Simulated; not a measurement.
# C4H6F2Ge: single points with varied inputs

How do the results and run time of C4H6F2Ge respond when the settings are drawn wide?

Method: the settings change from run to run; program: unnamed code, Gaussian basis.

**1. The geometry**

An earlier PBE0-D4 in a triple-zeta def2 set relaxation fixed the geometry.

SMILES `C=[CH][Ge]([F])([F])[CH]=C`, 13 atoms, charge 0, spin multiplicity 1.

Atoms are counted from 1 here; the program's logs count them from 0.

Bond lengths: C1–C2 1.328 Å, C1–H8 1.086 Å, C1–H9 1.086 Å, C2–Ge3 1.920 Å, C2–H10 1.086 Å, Ge3–F4 1.733 Å, Ge3–F5 1.733 Å, Ge3–C6 1.920 Å, C6–C7 1.328 Å, C6–H11 1.086 Å, C7–H12 1.086 Å, C7–H13 1.086 Å. Angles: C2–C1–H8 122.2°, C2–C1–H9 121.7°, H8–C1–H9 116.1°, C1–C2–Ge3 122.1°, C1–C2–H10 120.2°, Ge3–C2–H10 117.7°, C2–Ge3–F4 110.3°, C2–Ge3–F5 107.4°, C2–Ge3–C6 117.9°, F4–Ge3–F5 102.4°, F4–Ge3–C6 107.4°, F5–Ge3–C6 110.3°, Ge3–C6–C7 122.1°, Ge3–C6–H11 117.7°, C7–C6–H11 120.2°, C6–C7–H12 122.2°, C6–C7–H13 121.7°, H12–C7–H13 116.1°.

As a file:

```mol
C4H6F2Ge
  3D, bonds by distance, orders not assigned

 13 12  0  0  0  0  0  0  0  0999 V2000
    0.1703   -2.0358   -0.2950 C   0  0
    0.8341   -1.3133    0.5996 C   0  0
    0.2520    0.4365    1.1339 Ge  0  0
   -0.7073    0.3383    2.5735 F   0  0
    1.6508    1.3038    1.6758 F   0  0
   -0.7310    1.4843   -0.1396 C   0  0
   -0.5527    1.3541   -1.4489 C   0  0
   -0.7346   -1.6746   -0.7752 H   0  0
    0.5005   -3.0296   -0.5835 H   0  0
    1.7343   -1.7090    1.0614 H   0  0
   -1.4462    2.2060    0.2448 H   0  0
    0.1552    0.6457   -1.8695 H   0  0
   -1.1050    1.9588   -2.1624 H   0  0
  1  2  8  0
  2  3  8  0
  3  4  8  0
  3  5  8  0
  3  6  8  0
  6  7  8  0
  1  8  8  0
  1  9  8  0
  2 10  8  0
  6 11  8  0
  7 12  8  0
  7 13  8  0
M  END
```

**2. PBE-QIDH/STO-3G**

Options: a grid of angular degree 11.

in.yaml

```yaml
crystal:
  periodic: [false, false, false]
  atoms:
    - {symbol: C, position_ang: [0.170342, -2.035815, -0.295039]}
    - {symbol: C, position_ang: [0.834109, -1.313271, 0.599617]}
    - {symbol: Ge, position_ang: [0.252010, 0.436492, 1.133947]}
    - {symbol: F, position_ang: [-0.707308, 0.338310, 2.573516]}
    - {symbol: F, position_ang: [1.650768, 1.303800, 1.675776]}
    - {symbol: C, position_ang: [-0.730973, 1.484344, -0.139552]}
    - {symbol: C, position_ang: [-0.552706, 1.354078, -1.448871]}
    - {symbol: H, position_ang: [-0.734575, -1.674615, -0.775246]}
    - {symbol: H, position_ang: [0.500519, -3.029633, -0.583507]}
    - {symbol: H, position_ang: [1.734256, -1.708956, 1.061416]}
    - {symbol: H, position_ang: [-1.446214, 2.206003, 0.244807]}
    - {symbol: H, position_ang: [0.155211, 0.645676, -1.869536]}
    - {symbol: H, position_ang: [-1.105038, 1.958788, -2.162426]}
basis:
  gaussian: {orbitals: STO-3G, final_grid: {core_spheres: 5, valence_spheres: 4, degree: 11}}
hamiltonian: {xc: {name: PBE-QIDH}}
```

Started as:

```console
dft run in.yaml --threads 4 --pin off --events-out ev --progress --plain --max-ram 11315MiB
```

Output:

```text
Functional definition: PBE-QIDH
  name "PBE-QIDH"
  cite "Brémond, Sancho-García, Pérez-Jiménez & Adamo, J. Chem. Phys. 141, 031101 (2014) doi:10.1063/1.4890314"
  cite "Perdew, Burke & Ernzerhof, Phys. Rev. Lett. 77, 3865 (1996) doi:10.1103/PhysRevLett.77.3865"
  parameter a = 3^(-1/3)
  parameter c = 1/3
  exchange = (1 - a)*pbe_x + a*exact_x
  correlation = (1 - c)*pbe_c + c*(mp2_os + mp2_ss)
692 factors; integrals over basis functions are off by at most 3.3e-5 eV
mean field evaluation 1: about -65379.7892 eV, gradient 2.3e1 eV
mean field evaluation 2: about -65379.8680 eV, gradient 2.3e1 eV
mean field evaluation 4: about -65382.6091 eV, gradient 2.2e0 eV
mean field evaluation 8: about -65382.6277 eV, gradient 2.8e-2 eV
mean field evaluation 16: about -65382.6277 eV, gradient 2.3e-6 eV
mean field -65382.62766845 eV, -2402.7672488789 hartree, gradient 2.3e-6 eV, S^2 0.000000; 0 other end points of the search recorded, 0 dependent functions left out
15 core orbitals not correlated: weight in the atoms' cores, before any rotation towards them, 1.000 or more for the frozen orbitals, at most 0.000 for the correlated occupied ones
reference -65382.62768528 eV, -2402.7672494972 hartree; 25, 25 occupied and 14, 14 virtual orbitals, 692 factors
second order -9.83329833 eV of doubles, -0.00000000 eV of singles
Total energy: -65385.90545139 eV, -2402.8877051800 hartree
```

Run time: 0.65 s. Hardware: 4 threads of Arm Neoverse V1, shared host.

**3. PBE/def2-mTZVP**

Set apart from the defaults: atoms shaken by 0.03 Å, a point charge of -1.00 e beside it, D3(BJ) dispersion, relativity set to scalar, the search for lower states set to off.

in.yaml

```yaml
crystal:
  periodic: [false, false, false]
  atoms:
    - {symbol: C, position_ang: [0.207544, -2.053770, -0.290845]}
    - {symbol: C, position_ang: [0.880538, -1.280603, 0.569584]}
    - {symbol: Ge, position_ang: [0.251476, 0.448990, 1.093363]}
    - {symbol: F, position_ang: [-0.713208, 0.343074, 2.570163]}
    - {symbol: F, position_ang: [1.604597, 1.230140, 1.635831]}
    - {symbol: C, position_ang: [-0.751365, 1.484683, -0.110383]}
    - {symbol: C, position_ang: [-0.498518, 1.320011, -1.457941]}
    - {symbol: H, position_ang: [-0.752211, -1.640421, -0.768327]}
    - {symbol: H, position_ang: [0.569727, -3.027458, -0.622868]}
    - {symbol: H, position_ang: [1.740315, -1.695595, 1.068335]}
    - {symbol: H, position_ang: [-1.463260, 2.190173, 0.214610]}
    - {symbol: H, position_ang: [0.164616, 0.674098, -1.881232]}
    - {symbol: H, position_ang: [-1.146902, 1.997268, -2.185370]}
basis:
  gaussian: {orbitals: def2-mTZVP, point_charges: [{charge: -1.00, position_ang: [6.043, -0.456, 0.953]}]}
hamiltonian: {xc: {name: PBE}, dispersion: d3bj, pseudopotentials: {relativity: scalar}}
scf: {lower_state_search: off}
output: {forces: true}
```

Launched as before.

Output:

```text
Functional definition: PBE
  name "PBE"
  cite "Perdew, Burke & Ernzerhof, Phys. Rev. Lett. 77, 3865 (1996) doi:10.1103/PhysRevLett.77.3865"
  parent pbe
  parameter kappa = 0.804
  parameter beta = 0.06672455060314922
  exchange = pbe_x(kappa = kappa, mu = beta*pi^2/3)
  correlation = pbe_c(beta = beta)
these checks for a lower state are left out or cut short: stability, starts, cluster_reference, orbital_swaps, neighbouring_geometries, increment
1629 factors; their error is unknown
mean field evaluation 1: about -66637.1519 eV, gradient 9.5e1 eV
mean field evaluation 2: about -66609.2104 eV, gradient 1.5e2 eV
mean field evaluation 4: about -66654.4192 eV, gradient 1.6e1 eV
mean field evaluation 8: about -66655.0187 eV, gradient 1.6e-1 eV
mean field evaluation 16: about -66654.9550 eV, gradient 3.0e-3 eV
mean field -66654.95503226 eV, -2449.5244170843 hartree, gradient 7.3e-6 eV, S^2 0.000000; 0 other end points of the search recorded, 0 dependent functions left out
the calculation of the forces begins
reference -66654.95507589 eV, -2449.5244186878 hartree; 40, 40 occupied and 128, 128 virtual orbitals, 1629 factors
Total energy: -66655.25932864 eV, -2449.5355997699 hartree
Relativity: scalar
Atom 0 at     0.207544    -2.053770    -0.290845 Å, force    -1.246338     1.119767    -0.725844 eV/Å
Atom 1 at     0.880538    -1.280603     0.569584 Å, force    -0.719294    -0.650661    -0.190872 eV/Å
Atom 2 at     0.251476     0.448990     1.093363 Å, force    -1.564668    -1.863769    -0.040227 eV/Å
Atom 3 at    -0.713208     0.343074     2.570163 Å, force    -0.288629    -0.072360     0.200037 eV/Å
Atom 4 at     1.604597     1.230140     1.635831 Å, force     2.554684     1.834436     1.074845 eV/Å
Atom 5 at    -0.751365     1.484683    -0.110383 Å, force     1.249706    -1.048230    -3.215685 eV/Å
Atom 6 at    -0.498518     1.320011    -1.457941 Å, force    -4.228748     3.937038     1.814319 eV/Å
Atom 7 at    -0.752211    -1.640421    -0.768327 Å, force     1.202131    -0.805693     0.402360 eV/Å
Atom 8 at     0.569727    -3.027458    -0.622868 Å, force    -0.111327    -0.130282     0.060371 eV/Å
Atom 9 at     1.740315    -1.695595     1.068335 Å, force     0.702662     0.125831     0.190507 eV/Å
Atom 10 at    -1.463260     2.190173     0.214610 Å, force    -0.948500     0.903652     0.450601 eV/Å
Atom 11 at     0.164616     0.674098    -1.881232 Å, force     2.015453    -1.920557    -1.105266 eV/Å
Atom 12 at    -1.146902     1.997268    -2.185370 Å, force     1.406212    -1.374520     1.116859 eV/Å
Dipole moment:     0.133578    -0.242408    -0.706858 e Å
Checks for a lower state left out: stability, starts, cluster_reference, orbital_swaps, neighbouring_geometries, increment
```

Wall time 2.1 s (4 threads of Arm Neoverse V1, shared host).

Largest force 6.056 eV/Å, dipole 3.65 D.

**4. B2GP-PLYP/def2-TZVPD**

Options: multiplicity 3, relativity set to scalar, high accuracy.

in.yaml

```yaml
crystal:
  periodic: [false, false, false]
  atoms:
    - {symbol: C, position_ang: [0.170342, -2.035815, -0.295039]}
    - {symbol: C, position_ang: [0.834109, -1.313271, 0.599617]}
    - {symbol: Ge, position_ang: [0.252010, 0.436492, 1.133947]}
    - {symbol: F, position_ang: [-0.707308, 0.338310, 2.573516]}
    - {symbol: F, position_ang: [1.650768, 1.303800, 1.675776]}
    - {symbol: C, position_ang: [-0.730973, 1.484344, -0.139552]}
    - {symbol: C, position_ang: [-0.552706, 1.354078, -1.448871]}
    - {symbol: H, position_ang: [-0.734575, -1.674615, -0.775246]}
    - {symbol: H, position_ang: [0.500519, -3.029633, -0.583507]}
    - {symbol: H, position_ang: [1.734256, -1.708956, 1.061416]}
    - {symbol: H, position_ang: [-1.446214, 2.206003, 0.244807]}
    - {symbol: H, position_ang: [0.155211, 0.645676, -1.869536]}
    - {symbol: H, position_ang: [-1.105038, 1.958788, -2.162426]}
basis:
  gaussian: {orbitals: def2-TZVPD}
magnetization: {spin_polarized: true, initial_magnetization: 2}
hamiltonian: {xc: {name: B2GP-PLYP}, pseudopotentials: {relativity: scalar}}
accuracy: high
```

The command is unchanged.

Output:

```text
Functional definition: B2GP-PLYP
  name "B2GP-PLYP"
  cite "Karton, Tarnopolsky, Lamère, Schatz & Martin, J. Phys. Chem. A 112, 12868 (2008) doi:10.1021/jp801805p"
  cite "Becke, Phys. Rev. A 38, 3098 (1988) doi:10.1103/PhysRevA.38.3098"
  cite "Lee, Yang & Parr, Phys. Rev. B 37, 785 (1988) doi:10.1103/PhysRevB.37.785"
  parameter a = 0.65
  parameter c = 0.36
  exchange = (1 - a)*b88_x + a*exact_x
  correlation = (1 - c)*lyp_c + c*(mp2_os + mp2_ss)
5460 factors; integrals over basis functions are off by at most 6.0e-9 eV
mean field evaluation 1: about -66623.5381 eV, gradient 4.5e1 eV
mean field evaluation 2: about -66623.6471 eV, gradient 4.5e1 eV
mean field evaluation 4: about -66631.4635 eV, gradient 5.4e0 eV
mean field evaluation 8: about -66631.6750 eV, gradient 1.1e0 eV
mean field evaluation 16: about -66632.4159 eV, gradient 2.5e0 eV
mean field evaluation 32: about -66632.9021 eV, gradient 7.0e0 eV
mean field -66634.57789108 eV, -2448.7755709580 hartree, gradient 2.5e-8 eV, S^2 2.012031; 2 other end points of the search recorded, 0 dependent functions left out
15 core orbitals not correlated: weight in the atoms' cores, before any rotation towards them, 1.000 or more for the frozen orbitals, at most 0.000 for the correlated occupied ones
reference -66634.57791632 eV, -2448.7755718856 hartree; 26, 24 occupied and 295, 297 virtual orbitals, 5460 factors
second order -41.84413893 eV of doubles, -0.00000000 eV of singles
Total energy: -66649.64180633 eV, -2449.3291596330 hartree
Relativity: scalar
```

Wall time 2 min (4 threads of Arm Neoverse V1, shared host); peak memory 4.5 GiB.

⟨S²⟩ 2.012.

**5. wB97M-V/cc-pVTZ**

Options: atoms shaken by 0.15 Å, a grid of angular degree 23.

in.yaml

```yaml
crystal:
  periodic: [false, false, false]
  atoms:
    - {symbol: C, position_ang: [0.019542, -1.973488, -0.292572]}
    - {symbol: C, position_ang: [1.096830, -1.288030, 0.432047]}
    - {symbol: Ge, position_ang: [0.137226, 0.255338, 1.277186]}
    - {symbol: F, position_ang: [-0.629317, 0.274755, 2.946981]}
    - {symbol: F, position_ang: [1.794545, 1.238062, 1.701342]}
    - {symbol: C, position_ang: [-0.858144, 1.666597, -0.058093]}
    - {symbol: C, position_ang: [-0.485411, 1.144481, -1.247950]}
    - {symbol: H, position_ang: [-0.705675, -1.410574, -0.775543]}
    - {symbol: H, position_ang: [0.435792, -2.890030, -0.516656]}
    - {symbol: H, position_ang: [1.585747, -1.801215, 0.765574]}
    - {symbol: H, position_ang: [-1.428312, 2.136831, 0.184795]}
    - {symbol: H, position_ang: [0.223000, 0.747974, -1.675243]}
    - {symbol: H, position_ang: [-0.912888, 2.102175, -2.257754]}
basis:
  gaussian: {orbitals: cc-pVTZ, final_grid: {core_spheres: 8, valence_spheres: 7, degree: 23}}
hamiltonian: {xc: {name: wB97M-V}}
```

The command is unchanged.

Output:

```text
Functional definition: wB97M-V
  name "wB97M-V"
  cite "Mardirossian & Head-Gordon, J. Chem. Phys. 144, 214110 (2016) doi:10.1063/1.4952647"
  cite "Becke, J. Chem. Phys. 107, 8554 (1997) doi:10.1063/1.475007"
  cite "Vydrov & Van Voorhis, J. Chem. Phys. 133, 244103 (2010) doi:10.1063/1.3521275"
  # Of w^i u^j: cxij and so on, Table III.
  parameter omega = 0.3/bohr
  parameter cx = 0.15
  parameter cx01 = 1.007
  parameter cx10 = 0.259
  parameter css00 = 0.443
  parameter css04 = -1.437
  parameter css10 = -4.535
  parameter css20 = -3.390
  parameter css43 = 4.278
  parameter cos00 = 1.000
  parameter cos10 = 1.358
  parameter cos20 = 2.924
  parameter cos21 = -8.812
  parameter cos60 = -1.390
  parameter cos61 = 9.142
  parameter b = 6.0
  parameter c = 0.01
  gx(w, u) = 1 - cx + cx01*u + cx10*w
  gss(w, u) = css00 + css04*u^4 + css10*w + css20*w^2 + css43*w^4*u^3
  gos(w, u) = cos00 + cos10*w + (cos20 + cos21*u)*w^2 + (cos60 + cos61*u)*w^6
  exchange = spin_sum(e_x_unif_sr(omega)*gx(b97_w, b97_u_x)) + cx*exact_x_sr(omega) + exact_x_lr(omega)
  correlation = spin_sum(e_c_pw_mod_same_spin*gss(b97_w, b97_u_same))
      + integral(e_c_pw_mod_opposite_spin*gos(b97_w_opposite, b97_u_opposite)) + vv10(b, c)
1715 factors; their error is unknown
405 factors; integrals over basis functions are off by at most 1.4e-5 eV
mean field evaluation 1: about -66176.8889 eV, gradient 6.8e1 eV
mean field evaluation 2: about -66177.0119 eV, gradient 7.7e1 eV
mean field evaluation 4: about -66185.5309 eV, gradient 2.9e0 eV
mean field evaluation 8: about -66185.5408 eV, gradient 1.3e-1 eV
mean field evaluation 16: about -66185.6407 eV, gradient 6.6e-4 eV
mean field -66185.64070204 eV, -2432.2774335613 hartree, gradient 7.1e-5 eV, S^2 0.000000; 0 other end points of the search recorded, 0 dependent functions left out
reference -66185.64075246 eV, -2432.2774354143 hartree; 40, 40 occupied and 267, 267 virtual orbitals, 1715 factors
Total energy: -66185.64075246 eV, -2432.2774354143 hartree
```

It took 10 s on 4 threads of Arm Neoverse V1, shared host; peak memory 1 GiB.

**6. B3LYP/aug-pcseg-2**

in.yaml

```yaml
crystal:
  periodic: [false, false, false]
  atoms:
    - {symbol: C, position_ang: [0.170342, -2.035815, -0.295039]}
    - {symbol: C, position_ang: [0.834109, -1.313271, 0.599617]}
    - {symbol: Ge, position_ang: [0.252010, 0.436492, 1.133947]}
    - {symbol: F, position_ang: [-0.707308, 0.338310, 2.573516]}
    - {symbol: F, position_ang: [1.650768, 1.303800, 1.675776]}
    - {symbol: C, position_ang: [-0.730973, 1.484344, -0.139552]}
    - {symbol: C, position_ang: [-0.552706, 1.354078, -1.448871]}
    - {symbol: H, position_ang: [-0.734575, -1.674615, -0.775246]}
    - {symbol: H, position_ang: [0.500519, -3.029633, -0.583507]}
    - {symbol: H, position_ang: [1.734256, -1.708956, 1.061416]}
    - {symbol: H, position_ang: [-1.446214, 2.206003, 0.244807]}
    - {symbol: H, position_ang: [0.155211, 0.645676, -1.869536]}
    - {symbol: H, position_ang: [-1.105038, 1.958788, -2.162426]}
basis:
  gaussian: {orbitals: aug-pcseg-2}
hamiltonian: {xc: {name: B3LYP}}
output: {forces: true}
```

The command is unchanged.

Output:

```text
Functional definition: B3LYP
  name "B3LYP"
  cite "Stephens, Devlin, Chabalowski & Frisch, J. Phys. Chem. 98, 11623 (1994) doi:10.1021/j100096a001"
  cite "Becke, Phys. Rev. A 38, 3098 (1988) doi:10.1103/PhysRevA.38.3098"
  cite "Lee, Yang & Parr, Phys. Rev. B 37, 785 (1988) doi:10.1103/PhysRevB.37.785"
  cite "Vosko, Wilk & Nusair, Can. J. Phys. 58, 1200 (1980) doi:10.1139/p80-159"
  parameter a0 = 0.2
  parameter ax = 0.72
  parameter ac = 0.81
  exchange = (1 - a0 - ax)*slater_x + ax*b88_x + a0*exact_x
  correlation = (1 - ac)*vwn_rpa_c + ac*lyp_c
2033 factors; their error is unknown
mean field evaluation 1: about -66189.3612 eV, gradient 8.9e1 eV
mean field evaluation 2: about -66177.4852 eV, gradient 1.2e2 eV
mean field evaluation 4: about -66205.3094 eV, gradient 7.7e0 eV
mean field evaluation 8: about -66205.4240 eV, gradient 1.9e-1 eV
mean field evaluation 16: about -66205.6074 eV, gradient 5.5e-4 eV
mean field -66205.60738868 eV, -2433.0111957614 hartree, gradient 1.7e-5 eV, S^2 0.000000; 0 other end points of the search recorded, 0 dependent functions left out
the calculation of the forces begins
reference -66205.60776511 eV, -2433.0112095950 hartree; 40, 40 occupied and 433, 433 virtual orbitals, 2033 factors
Total energy: -66205.60776511 eV, -2433.0112095950 hartree
Atom 0 at     0.170342    -2.035815    -0.295039 Å, force    -0.069776    -0.109017    -0.096230 eV/Å
Atom 1 at     0.834109    -1.313271     0.599617 Å, force     0.152955    -0.197522     0.029642 eV/Å
Atom 2 at     0.252010     0.436492     1.133947 Å, force    -0.049771    -0.087117    -0.223981 eV/Å
Atom 3 at    -0.707308     0.338310     2.573516 Å, force    -0.203734    -0.016242     0.323589 eV/Å
Atom 4 at     1.650768     1.303800     1.675776 Å, force     0.304154     0.192384     0.129965 eV/Å
Atom 5 at    -0.730973     1.484344    -0.139552 Å, force    -0.158150     0.188731    -0.051557 eV/Å
Atom 6 at    -0.552706     1.354078    -1.448871 Å, force     0.013131     0.009700    -0.160551 eV/Å
Atom 7 at    -0.734575    -1.674615    -0.775246 Å, force     0.086039    -0.063012     0.031303 eV/Å
Atom 8 at     0.500519    -3.029633    -0.583507 Å, force    -0.036610     0.071112     0.012212 eV/Å
Atom 9 at     1.734256    -1.708956     1.061416 Å, force    -0.064003     0.035925    -0.027826 eV/Å
Atom 10 at    -1.446214     2.206003     0.244807 Å, force     0.054052    -0.053975    -0.018841 eV/Å
Atom 11 at     0.155211     0.645676    -1.869536 Å, force    -0.076694     0.079537     0.011610 eV/Å
Atom 12 at    -1.105038     1.958788    -2.162426 Å, force     0.048409    -0.050504     0.040666 eV/Å
Dipole moment:    -0.170306    -0.298180    -0.768542 e Å
```

It took 29 s on 4 threads of Arm Neoverse V1, shared host; peak memory 3 GiB.

Largest force 0.383 eV/Å, dipole 4.04 D.

**7. wB97X-V/def2-TZVP**

This run has multiplicity 3.

in.yaml, as its differences from that of step 6:

```diff
@@ -17,4 +17,5 @@
 basis:
-  gaussian: {orbitals: aug-pcseg-2}
-hamiltonian: {xc: {name: B3LYP}}
+  gaussian: {orbitals: def2-TZVP}
+magnetization: {spin_polarized: true, initial_magnetization: 2}
+hamiltonian: {xc: {name: wB97X-V}}
 output: {forces: true}
```

Same command.

Output:

```text
Functional definition: wB97X-V
  name "wB97X-V"
  cite "Mardirossian & Head-Gordon, Phys. Chem. Chem. Phys. 16, 9904 (2014) doi:10.1039/C3CP54374A"
  cite "Becke, J. Chem. Phys. 107, 8554 (1997) doi:10.1063/1.475007"
  cite "Vydrov & Van Voorhis, J. Chem. Phys. 133, 244103 (2010) doi:10.1063/1.3521275"
  parameter omega = 0.3/bohr
  parameter cx = 0.167
  parameter cx1 = 0.603
  parameter cx2 = 1.194
  parameter css0 = 0.556
  parameter css1 = -0.257
  parameter cos0 = 1.219
  parameter cos1 = -1.850
  parameter b = 6.0
  parameter c = 0.01
  exchange = spin_sum(e_x_unif_sr(omega)*poly(b97_u_x, 1 - cx, cx1, cx2)) + cx*exact_x_sr(omega) + exact_x_lr(omega)
  correlation = spin_sum(e_c_pw_same_spin*poly(b97_u_same, css0, css1))
      + integral(e_c_pw_opposite_spin*poly(b97_u_opposite, cos0, cos1)) + vv10(b, c)
1685 factors; their error is unknown
396 factors; integrals over basis functions are off by at most 8.0e-6 eV
mean field evaluation 1: about -66179.8960 eV, gradient 4.6e1 eV
mean field evaluation 2: about -66181.6119 eV, gradient 4.8e1 eV
mean field evaluation 4: about -66187.8827 eV, gradient 1.6e0 eV
mean field evaluation 8: about -66187.9680 eV, gradient 3.9e-1 eV
mean field evaluation 16: about -66190.0887 eV, gradient 7.4e-2 eV
mean field -66190.26303548 eV, -2432.4473011821 hartree, gradient 7.5e-5 eV, S^2 2.005591; 0 other end points of the search recorded, 0 dependent functions left out
the calculation of the forces begins
reference -66190.26303387 eV, -2432.4473011229 hartree; 41, 39 occupied and 229, 231 virtual orbitals, 1685 factors
Total energy: -66190.26303387 eV, -2432.4473011229 hartree
Atom 0 at     0.170342    -2.035815    -0.295039 Å, force    -4.962560    -5.839159    -6.882950 eV/Å
Atom 1 at     0.834109    -1.313271     0.599617 Å, force     4.771709     5.953272     6.691239 eV/Å
Atom 2 at     0.252010     0.436492     1.133947 Å, force     0.454234    -0.218977    -0.016819 eV/Å
Atom 3 at    -0.707308     0.338310     2.573516 Å, force    -0.150749     0.035962     0.142043 eV/Å
Atom 4 at     1.650768     1.303800     1.675776 Å, force     0.026019     0.051496     0.066690 eV/Å
Atom 5 at    -0.730973     1.484344    -0.139552 Å, force    -0.014000    -0.042137     0.109449 eV/Å
Atom 6 at    -0.552706     1.354078    -1.448871 Å, force    -0.008503     0.021354    -0.030738 eV/Å
Atom 7 at    -0.734575    -1.674615    -0.775246 Å, force     0.018739    -0.123413    -0.012596 eV/Å
Atom 8 at     0.500519    -3.029633    -0.583507 Å, force    -0.115655     0.044020    -0.058955 eV/Å
Atom 9 at     1.734256    -1.708956     1.061416 Å, force    -0.010154     0.121079     0.066560 eV/Å
Atom 10 at    -1.446214     2.206003     0.244807 Å, force    -0.041292     0.030177    -0.004348 eV/Å
Atom 11 at     0.155211     0.645676    -1.869536 Å, force     0.039375    -0.054576    -0.035856 eV/Å
Atom 12 at    -1.105038     1.958788    -2.162426 Å, force    -0.007163     0.020900    -0.033718 eV/Å
Dipole moment:    -0.139885    -0.291057    -0.731252 e Å
```

Wall time 36 s (4 threads of Arm Neoverse V1, shared host); peak memory 1.6 GiB.

Largest force 10.300 eV/Å, dipole 3.84 D, ⟨S²⟩ 2.006.

(Part 1 of 2 ends here.)
